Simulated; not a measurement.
# WAu: one candidate of a structure search

Where does this trial cell of WAu go when cell and atoms are let free?

Program: an electronic-structure code. Level of theory: DFT PBE, scalar-relativistic, plane waves, PAW. These are calculated values, not measurements.

**1. The structure to begin with**

Symmetry: F-43m, No. 216, cubic system. Conventional cell: a = 5.496 Å, b = 5.496 Å, c = 5.496 Å, α = 90.00°, β = 90.00°, γ = 90.00°. Around W (site symmetry -43m) lie 4 Au at 2.38 Å. Around Au (site symmetry -43m) lie 4 W at 2.38 Å.

Coordinates:

```
W Au
1.0
     0.00000    2.74798    2.74798
     2.74798    0.00000    2.74798
     2.74798    2.74798    0.00000
W Au
1 1
Direct
  0.00000 0.00000 0.00000
  0.75000 0.75000 0.75000
```

The cell is invented: species swapped into a database cell of CdSe (F-43m, No. 216), with W on the Cd sites and Au on the Se sites. The dimensions are guesses.

**2. Probe: one point on a coarse mesh**

File input.yaml:

```yaml
crystal:
  lattice:
    - [0.0, 2.74797926, 2.74797926]
    - [2.74797926, 0.0, 2.74797926]
    - [2.74797926, 2.74797926, 0.0]
  atoms:
    - { symbol: W, position: [0.0, 0.0, 0.0] }
    - { symbol: Au, position: [0.75, 0.75, 0.75] }
basis:
  ecutwfc: 420
kpoints:
  mp_grid: { grid: [6, 6, 6] }
hamiltonian:
  xc: pbe
scf:
  occupations: { method: gaussian, width: 0.1 }
  lower_state_search: "off"
output:
  forces: true
  stress: true
  eigenvalues: true
```

Run with:

```bash
$ dft run input.yaml --threads 1 --pin off --max-ram 2048MiB --backend cpu --events-out ev --progress --plain --runs-dir out
```

Standard output (excerpt; [...] marks lines left out):

```text
[...]
SCF converged after 6 iterations
Free energy (F): -23529.644469 eV
[...]
E sigma→0 (E₀):  -23529.638544 eV
Entropy (-TS):   -0.011851 eV (-5.926 meV/atom)
Fermi energy:    16.480369 eV
[...]
--- Forces (eV/Å), atoms counted from 1 ---
  atom   1  W     -0.00000000     0.00000000    -0.00000000
  atom   2  Au     0.00000000     0.00000000    -0.00000000
[...]
--- Stress (GPa, compression-positive) ---
       32.785451       0.000000      -0.000000
        0.000000      32.785451       0.000000
       -0.000000       0.000000      32.785451
  P = ⅓ Tr σ = 32.7855 GPa (327.855 kbar)
--- Band table (eV; the first three rows and the last of 16) ---
  k-point 0: bands = ["-91.1621", "-57.5434", "-42.5758", "-42.5758", "-42.5758", "-21.8885", "-21.8885", "-21.8885", "7.9361", "9.7511", "9.7511", "10.0966", "10.0966", "10.0966", "15.5675", "15.5675", "15.5675", "18.5508", "18.5508", "25.6515", "28.1833"]
[...]
```

Run time: 2.6 s. Hardware: 1 thread of Arm Neoverse N1, shared host; peak memory 0.29 GiB.

From the probe: pressure 32.8 GPa, largest force 0.00 eV/Å, gap on this mesh none (metal). A cheap, loose relaxation comes first.

**3. Rough relaxation on the coarse mesh**

input.yaml: that of step 2 with these lines changed.

```diff
@@ -21 +21,6 @@
   eigenvalues: true
+relax:
+  adjacent_minimum: "off"
+  f_tol: 0.04
+  max_steps: 70
+  cell: { stress_tol: 0.4 }
```

Run with:

```bash
$ dft run input.yaml --threads 1 --pin off --max-ram 2048MiB --backend cpu --events-out ev --progress --plain --runs-dir out
```

Standard output:

```text
Warning: RAYON_NUM_THREADS=1 ignored (pool sized by the plan → 1); use --threads N
Engine: dft, aarch64-unknown-linux-gnu
Pseudopotentials: kind: paw
Pseudopotential: W, paw, valence charge 14, recommended cutoff 420 eV (normal), W.paw
Pseudopotential: Au, paw, valence charge 19, recommended cutoff 420 eV (normal), Au.paw
Functional definition: PBE
  parameter kappa = 0.804
  parameter beta = 0.06672455060314922
  exchange = pbe_x(kappa = kappa, mu = beta*pi^2/3)
  correlation = pbe_c(beta = beta)
Crystal: 2 atoms, lattice volume = 41.502 Å³
Basis set: ecut = 420 eV, 869 PW (Γ), exchange–correlation on 54×54×54 points (8 copies of the dense FFT grid, shifted against one another)
Bands: 21, of which v1, the nominal top of the filled ones, is band 17 counted from 1 (16 counted from 0)
Symmetry: 24 space group operations
Space group: F-43m (ITA 216), of the structure as read, at distance tolerance 3.5e-5 Å
k-points: 16 of 216 (time reversal used)
Non-local potential: W, projectors of the file, l = 0: 3, l = 1: 2, l = 2: 2, l = 3: 1
Non-local potential: Au, projectors of the file, l = 0: 3, l = 1: 2, l = 2: 2, l = 3: 1
PAW form: soft (Blöchl's): semilocal exchange-correlation on the pseudo side does not see the compensation charge
PAW one-centre angular grid: W, 590 points (default); XC on 64 Gauss nodes
PAW one-centre angular grid: Au, 590 points (default); XC on 64 Gauss nodes
Initial density: superposition of atomic densities (neutral atoms: chi_scale 0, normalization atom), corrected by the library's trained network
Initial wavefunctions: pseudopotential atomic-orbital guess
Functional: x = pbe(κ = 0.804, μ = 0.2195149727645171), c = pbe(β = 0.06672455060314922)
SCF iter   1: F=—  HF=-23529.654390 eV  |F-HF|=—  |Δ(HF+E_count)|=         —  Δρ=9.47e-3  dr2=5.36e-2  ethr=1.77e-3  ⟨swp⟩=5.6  Hψ=1459  notcnv=0
preconditioner: auto → none  [insulator: Δε(μ)=0.210 eV  Ē_g=8.016 eV  σ=0.100 eV  W_gap=0.60  n_scr=14 (ndim 8)  ℏωp=23.8 eV  f_vac=0.000  D(μ)=2.42/eV (n_scr^D=26)  ε∞_Penn≈9.8]
SCF iter   2: F=—  HF=-23529.645182 eV  |F-HF|=—  |Δ(HF+E_count)|=   9.21e-3  Δρ=3.50e-3  dr2=5.47e-3  ethr=1.62e-4  ⟨swp⟩=1.9  Hψ=485  notcnv=0
SCF iter   3: F=—  HF=-23529.644434 eV  |F-HF|=—  |Δ(HF+E_count)|=   7.48e-4  Δρ=6.36e-4  dr2=6.31e-5  ethr=1.66e-5  ⟨swp⟩=2.1  Hψ=392  notcnv=0
SCF iter   4: F=—  HF=-23529.644469 eV  |F-HF|=—  |Δ(HF+E_count)|=   3.56e-5  Δρ=4.94e-5  dr2=7.17e-7  ethr=1.91e-7  ⟨swp⟩=2.2  Hψ=507  notcnv=0
iter 5 did not close the SCF: its close was put off for the readings that it lacked (scf_convergence_deferred on its scf_iter line)
SCF iter   5: F=-23529.644469 eV  HF=-23529.644469 eV  |F-HF|=2.98e-8  |Δ(HF+E_count)|=   3.08e-7  Δρ=1.60e-5  dr2=6.04e-8  ethr=2.17e-9  ⟨swp⟩=2.0  Hψ=581  notcnv=0
SCF iter   6: F=-23529.644469 eV  HF=-23529.644469 eV  |F-HF|=1.98e-9  |Δ(HF+E_count)|=   1.28e-9  Δρ=3.50e-6  dr2=3.79e-9  ethr=1.83e-10  ⟨swp⟩=3.9  Hψ=1305  notcnv=0
SCF 1 converged in 6 iterations: F = -23529.644469 eV  dr2 = 3.79e-9
relax step   1: F+E_penalty+E_count = -23529.64446943 eV  Δ(F+E_penalty+E_count) = +0.000e0 eV  max|allowed force component| = 1.295e-16 eV/Å  Δτ_max = 0.0000 Å  P = +32.785 GPa  Ω = 41.502 Å³  (6 SCF iters, dr2 threshold 1.00e-7 eV, accepted)
Crystal: 2 atoms, lattice volume = 47.873 Å³
Basis set: ecut = 420 eV, 941 PW (Γ), exchange–correlation on 54×54×54 points (8 copies of the dense FFT grid, shifted against one another)
Initial density: handed on by an earlier stage of this run
Initial wavefunctions: those handed on with the density
iter 1 solved again at ethr=1.76e-3 eV; its pass at ethr=3.10e-3 eV (dr2=5.82e-1 eV) is discarded
SCF iter   1: F=—  HF=-23530.420332 eV  |F-HF|=—  |Δ(HF+E_count)|=         —  Δρ=2.53e-2  dr2=5.91e-1  ethr=1.76e-3  ⟨swp⟩=1.0  Hψ=1830  notcnv=0
preconditioner: auto → none  [insulator: Δε(μ)=0.110 eV  Ē_g=7.375 eV  σ=0.100 eV  W_gap=0.52  n_scr=14 (ndim 8)  ℏωp=22.1 eV  f_vac=0.005  D(μ)=1.79/eV (n_scr^D=14)  ε∞_Penn≈10.0]
SCF iter   2: F=—  HF=-23530.304680 eV  |F-HF|=—  |Δ(HF+E_count)|=   1.16e-1  Δρ=7.66e-3  dr2=3.69e-2  ethr=1.76e-3  ⟨swp⟩=2.2  Hψ=464  notcnv=0
SCF iter   3: F=—  HF=-23530.297756 eV  |F-HF|=—  |Δ(HF+E_count)|=   6.92e-3  Δρ=1.61e-3  dr2=6.38e-4  ethr=1.12e-4  ⟨swp⟩=1.2  Hψ=479  notcnv=0
SCF iter   4: F=—  HF=-23530.297951 eV  |F-HF|=—  |Δ(HF+E_count)|=   1.95e-4  Δρ=3.04e-4  dr2=2.01e-5  ethr=1.93e-6  ⟨swp⟩=2.0  Hψ=599  notcnv=0
SCF iter   5: F=—  HF=-23530.297969 eV  |F-HF|=—  |Δ(HF+E_count)|=   1.77e-5  Δρ=4.98e-5  dr2=5.89e-7  ethr=6.09e-8  ⟨swp⟩=2.0  Hψ=598  notcnv=0
SCF iter   6: F=-23530.297969 eV  HF=-23530.297969 eV  |F-HF|=1.43e-8  |Δ(HF+E_count)|=   5.99e-7  Δρ=6.00e-6  dr2=1.97e-8  ethr=6.06e-10  ⟨swp⟩=6.8  Hψ=1485  notcnv=0
SCF 2 converged in 6 iterations: F = -23530.297969 eV  dr2 = 1.97e-8
relax step   2: F+E_penalty+E_count = -23530.29796914 eV  Δ(F+E_penalty+E_count) = -6.535e-1 eV  max|allowed force component| = 4.626e-17 eV/Å  Δτ_max = 0.0000 Å  P = +3.835 GPa  Ω = 47.873 Å³  energy of the carried Pulay correction = -2.369e-3 eV  (6 SCF iters, dr2 threshold 2.00e-7 eV, accepted)
Crystal: 2 atoms, lattice volume = 48.865 Å³
iter 1 solved again at ethr=3.42e-5 eV; its pass at ethr=3.10e-3 eV (dr2=1.13e-2 eV) is discarded
SCF iter   1: F=—  HF=-23530.314617 eV  |F-HF|=—  |Δ(HF+E_count)|=         —  Δρ=3.52e-3  dr2=1.13e-2  ethr=3.42e-5  ⟨swp⟩=1.0  Hψ=1624  notcnv=0
preconditioner: auto → Kerker (q_TF=auto, 2.556 Å⁻¹)  [metal: Δε(μ)=0.056 eV  Ē_g=6.960 eV  σ=0.100 eV  W_gap=0.29  n_scr=14 (ndim 8)  ℏωp=21.9 eV  f_vac=0.005  D(μ)=2.22/eV (n_scr^D=14)]
SCF iter   2: F=—  HF=-23530.312445 eV  |F-HF|=—  |Δ(HF+E_count)|=   2.17e-3  Δρ=1.00e-3  dr2=2.97e-4  ethr=3.42e-5  ⟨swp⟩=2.1  Hψ=410  notcnv=0
SCF iter   3: F=—  HF=-23530.312417 eV  |F-HF|=—  |Δ(HF+E_count)|=   2.77e-5  Δρ=5.28e-4  dr2=6.85e-5  ethr=9.01e-7  ⟨swp⟩=2.1  Hψ=529  notcnv=0
SCF iter   4: F=—  HF=-23530.312395 eV  |F-HF|=—  |Δ(HF+E_count)|=   2.18e-5  Δρ=5.82e-5  dr2=1.48e-6  ethr=2.07e-7  ⟨swp⟩=2.4  Hψ=538  notcnv=0
SCF iter   5: F=-23530.312395 eV  HF=-23530.312395 eV  |F-HF|=1.31e-8  |Δ(HF+E_count)|=   2.93e-9  Δρ=1.35e-5  dr2=1.13e-7  ethr=6.06e-10  ⟨swp⟩=6.2  Hψ=1507  notcnv=0
SCF 3 converged in 5 iterations: F = -23530.312395 eV  dr2 = 1.13e-7
relax step   3: F+E_penalty+E_count = -23530.31239511 eV  Δ(F+E_penalty+E_count) = -1.443e-2 eV  max|allowed force component| = 4.857e-17 eV/Å  Δτ_max = 0.0000 Å  P = +0.989 GPa  Ω = 48.865 Å³  energy of the carried Pulay correction = -2.709e-3 eV  (5 SCF iters, dr2 threshold 2.00e-7 eV, accepted)
Crystal: 2 atoms, lattice volume = 49.219 Å³
iter 1 solved again at ethr=3.50e-6 eV; its pass at ethr=3.10e-3 eV (dr2=1.16e-3 eV) is discarded
SCF iter   1: F=—  HF=-23530.313693 eV  |F-HF|=—  |Δ(HF+E_count)|=         —  Δρ=1.24e-3  dr2=1.42e-3  ethr=3.50e-6  ⟨swp⟩=2.4  Hψ=1623  notcnv=0
preconditioner: auto → Kerker (q_TF=auto, 2.552 Å⁻¹)  [metal: Δε(μ)=0.050 eV  Ē_g=6.885 eV  σ=0.100 eV  W_gap=0.26  n_scr=14 (ndim 8)  ℏωp=21.8 eV  f_vac=0.006  D(μ)=2.25/eV (n_scr^D=14)]
SCF iter   2: F=—  HF=-23530.313421 eV  |F-HF|=—  |Δ(HF+E_count)|=   2.71e-4  Δρ=3.58e-4  dr2=3.49e-5  ethr=3.50e-6  ⟨swp⟩=2.0  Hψ=431  notcnv=0
SCF iter   3: F=—  HF=-23530.313416 eV  |F-HF|=—  |Δ(HF+E_count)|=   5.08e-6  Δρ=1.83e-4  dr2=9.27e-6  ethr=1.06e-7  ⟨swp⟩=2.2  Hψ=500  notcnv=0
SCF iter   4: F=—  HF=-23530.313416 eV  |F-HF|=—  |Δ(HF+E_count)|=   6.39e-7  Δρ=3.14e-5  dr2=3.91e-7  ethr=2.81e-8  ⟨swp⟩=2.4  Hψ=556  notcnv=0
SCF iter   5: F=-23530.313416 eV  HF=-23530.313416 eV  |F-HF|=4.03e-8  |Δ(HF+E_count)|=   2.70e-8  Δρ=9.41e-6  dr2=6.74e-8  ethr=6.06e-10  ⟨swp⟩=4.9  Hψ=1183  notcnv=0
SCF 4 converged in 5 iterations: F = -23530.313416 eV  dr2 = 6.74e-8
relax step   4: F+E_penalty+E_count = -23530.31341563 eV  Δ(F+E_penalty+E_count) = -1.021e-3 eV  max|allowed force component| = 3.469e-17 eV/Å  Δτ_max = 0.0000 Å  P = +0.050 GPa  Ω = 49.219 Å³  energy of the carried Pulay correction = -2.828e-3 eV  (5 SCF iters, dr2 threshold 2.00e-7 eV, accepted)
Basis set: ecut = 420 eV, 941 PW (Γ), exchange–correlation on 60×60×60 points (8 copies of the dense FFT grid, shifted against one another)
Initial wavefunctions: pseudopotential atomic-orbital guess (no wavefunctions were taken with the density)
iter 1 solved again at ethr=3.02e-7 eV; its pass at ethr=3.10e-3 eV (dr2=9.95e-5 eV) is discarded
SCF iter   1: F=—  HF=-23530.307321 eV  |F-HF|=—  |Δ(HF+E_count)|=         —  Δρ=1.43e-3  dr2=3.37e-5  ethr=3.02e-7  ⟨swp⟩=3.0  Hψ=2278  notcnv=0
preconditioner: auto → none  [insulator: Δε(μ)=0.221 eV  Ē_g=6.864 eV  σ=0.100 eV  W_gap=0.50  n_scr=14 (ndim 8)  ℏωp=21.8 eV  f_vac=0.004  D(μ)=2.27/eV (n_scr^D=14)  ε∞_Penn≈11.1]
SCF iter   2: F=—  HF=-23530.314064 eV  |F-HF|=—  |Δ(HF+E_count)|=   6.74e-3  Δρ=7.15e-4  dr2=7.34e-6  ethr=1.02e-7  ⟨swp⟩=2.0  Hψ=473  notcnv=0
SCF iter   3: F=—  HF=-23530.316105 eV  |F-HF|=—  |Δ(HF+E_count)|=   2.04e-3  Δρ=1.55e-4  dr2=5.65e-7  ethr=2.22e-8  ⟨swp⟩=2.0  Hψ=469  notcnv=0
SCF iter   4: F=—  HF=-23530.316199 eV  |F-HF|=—  |Δ(HF+E_count)|=   9.42e-5  Δρ=1.10e-5  dr2=2.85e-8  ethr=1.71e-9  ⟨swp⟩=2.0  Hψ=453  notcnv=0
iter 5 did not close the SCF: its close was put off for the readings that it lacked (scf_convergence_deferred on its scf_iter line)
SCF iter   5: F=-23530.316199 eV  HF=-23530.316199 eV  |F-HF|=2.33e-9  |Δ(HF+E_count)|=   2.41e-7  Δρ=1.54e-6  dr2=6.82e-10  ethr=8.63e-11  ⟨swp⟩=2.3  Hψ=557  notcnv=0
SCF iter   6: F=-23530.316199 eV  HF=-23530.316199 eV  |F-HF|=3.64e-11  |Δ(HF+E_count)|=   2.54e-9  Δρ=2.53e-7  dr2=2.54e-11  ethr=2.07e-12  ⟨swp⟩=2.6  Hψ=1170  notcnv=0
SCF 5 converged in 6 iterations: F = -23530.316199 eV  dr2 = 2.54e-11
relax step   5: F+E_penalty+E_count = -23530.31619920 eV  Δ(F+E_penalty+E_count) = -2.784e-3 eV  max|allowed force component| = 5.551e-17 eV/Å  Δτ_max = 0.0000 Å  P = +0.071 GPa  Ω = 49.219 Å³  stress off target by 7.11e-2 GPa  SCF on the basis re-selected at this cell (its energy is not comparable with the rows above)  (6 SCF iters)
basis re-selected at this cell: Δ(F+E_penalty+E_count) = -2.784e-3 eV, ΔP = +0.021 GPa vs the last step (what re-selecting the basis moved, of the pressure what is left beyond the Pulay correction that the steps carried, after the strain that the cell walked since its last selection, with what the two solves' SCF thresholds leave and, on support functions, any second-order correction that the steps lacked; it is no measure of the basis error at this ecutwfc). The dense FFT grid was sized anew with the basis: this SCF ran on 30×30×30 points, the steps before it on 27×27×27, so part of this shift can come from that change (see relax.cell in the input reference). This SCF's stress stands 7.11e-2 GPa from its target on what of the cell is left free (relax.cell.stress_tol is 4.00e-1 GPa) and its largest allowed force component is 5.55e-17 eV/Å (relax.f_tol is 4.00e-2 eV/Å): within both
SCF converged after 6 iterations
Free energy (F): -23530.316199 eV
Harris-Foulkes:  -23530.316199 eV  (|F-HF|=3.64e-11)
Internal energy: -23530.304859 eV  (E = F + TS)
E sigma→0 (E₀):  -23530.310529 eV
Entropy (-TS):   -0.011340 eV (-5.670 meV/atom)
Fermi energy:    13.134353 eV
--- Per-component energies (eV) ---
  E_band       = -583.775380
  E_kinetic    = 1047.625561
  E_local      = -3694.781146  (includes V_loc(G=0)·N_el)
  E_nonlocal   = 71.383950
  E_hartree    = 1492.378561
  E_xc         = -491.943358
  E_vxc        = -510.068747  (∫ρ·V_xc dr)
  E_paw        = -18266.347594  (= ΣΔE_a)
  E_vpaw       = -482.693606  (= ΣTr[D̂ρ^β])
  E_aug_tail   = 0.001350  (compensation charges beyond the density's cutoff)
  E_ewald      = -3688.622183
  E_smearing   = -0.011340  (= −TS)
  E_closure    = -0.000000  (closes the sum)
  Σ components = -23530.316199   (vs F -23530.316199, Δ=0.00e0)
--- Forces (eV/Å), atoms counted from 1 ---
  atom   1  W      0.00000000     0.00000000     0.00000000
  atom   2  Au    -0.00000000    -0.00000000    -0.00000000
  max |Σ_I F_I| component: 1.85e-17 eV/Å
--- Stress (GPa, compression-positive) ---
        0.071086      -0.000000      -0.000000
       -0.000000       0.071086       0.000000
       -0.000000       0.000000       0.071086
  P = ⅓ Tr σ = 0.0711 GPa (0.711 kbar)
--- Band table (eV; the first three rows and the last of 16) ---
  k-point 0: bands = ["-93.9052", "-61.1818", "-45.2772", "-45.2772", "-45.2772", "-25.4111", "-25.4111", "-25.4111", "5.5619", "7.3678", "7.3678", "7.4669", "7.4669", "7.4669", "12.3417", "12.3417", "12.3417", "14.6025", "14.6025", "21.4646", "24.1271"]
  k-point 1: bands = ["-93.9052", "-61.1820", "-45.2773", "-45.2773", "-45.2768", "-25.4145", "-25.4106", "-25.4106", "5.9622", "7.2387", "7.2387", "7.4352", "7.6379", "7.6379", "11.9534", "12.4422", "12.4422", "14.5296", "14.5296", "20.4497", "22.0701"]
  k-point 2: bands = ["-93.9052", "-61.1823", "-45.2777", "-45.2777", "-45.2760", "-25.4214", "-25.4098", "-25.4098", "6.7208", "7.2585", "7.2585", "7.6254", "7.6743", "7.6743", "11.3730", "12.6827", "12.6827", "14.4396", "14.4396", "16.8373", "21.5509"]
  k-point 15: bands = ["-93.9052", "-61.1826", "-45.2791", "-45.2788", "-45.2734", "-25.4273", "-25.4116", "-25.4080", "6.8931", "7.0079", "7.2702", "7.6980", "7.9901", "9.0464", "11.0444", "12.6310", "14.1021", "14.6049", "15.0680", "15.0872", "15.9702"]
--- Relaxed structure (4 steps of the walk, 4 accepted, 1 SCFs on fresh bases) ---
  F+E_penalty+E_count = -23530.31619920 eV   max|allowed force component| = 5.551e-17 eV/Å   (the final SCF, on the basis selected at the relaxed cell)
  cell:  # Å, volume = 49.2193 Å³
    - [-2.0381488131582364e-33, 2.90871998130697, 2.90871998130697]
    - [2.90871998130697, 8.662132455922494e-34, 2.90871998130697]
    - [2.90871998130697, 2.90871998130697, 5.3501406345403696e-33]
  atoms:
    - { symbol: W, position: [-5.986454063815475e-34, 6.220071783379006e-34, 4.117512307307229e-34] }
    - { symbol: Au, position: [0.7499999999999999, 0.7499999999999999, 0.7499999999999999] }
```

Wall time 15 s (1 thread of Arm Neoverse N1, shared host); peak memory 0.31 GiB.

The steps of the relaxation:

```csv
step,E - E(step 1) (eV/cell),largest force component (eV/Å),pressure (GPa),volume (Å³)
1,0.0000,0.0000,32.79,41.50
2,-0.6535,0.0000,3.83,47.87
3,-0.6679,0.0000,0.99,48.86
4,-0.6689,0.0000,0.05,49.22
5,-0.6717,0.0000,0.07,49.22
```

Step 1 is the start. Step 5 repeats the geometry before it on a plane-wave basis chosen anew for that cell, so its energy need not be comparable with the rows above.

Lengths and angles in the start's conventional setting:

|  | before | after | change |
| --- | --- | --- | --- |
| a (Å) | 5.496 | 5.817 | +5.8 % |
| b (Å) | 5.496 | 5.817 | +5.8 % |
| c (Å) | 5.496 | 5.817 | +5.8 % |
| volume (Å³/atom) | 20.75 | 24.61 | +18.6 % |
| shortest distance (Å) | 2.380 | 2.519 | +5.8 % |
| space group (0.01 Å) | F-43m | F-43m | same |

Forces and stress were held to the start's 24 operations: a distortion of lower symmetry was not tested.

(Part 1 of 2 ends here.)
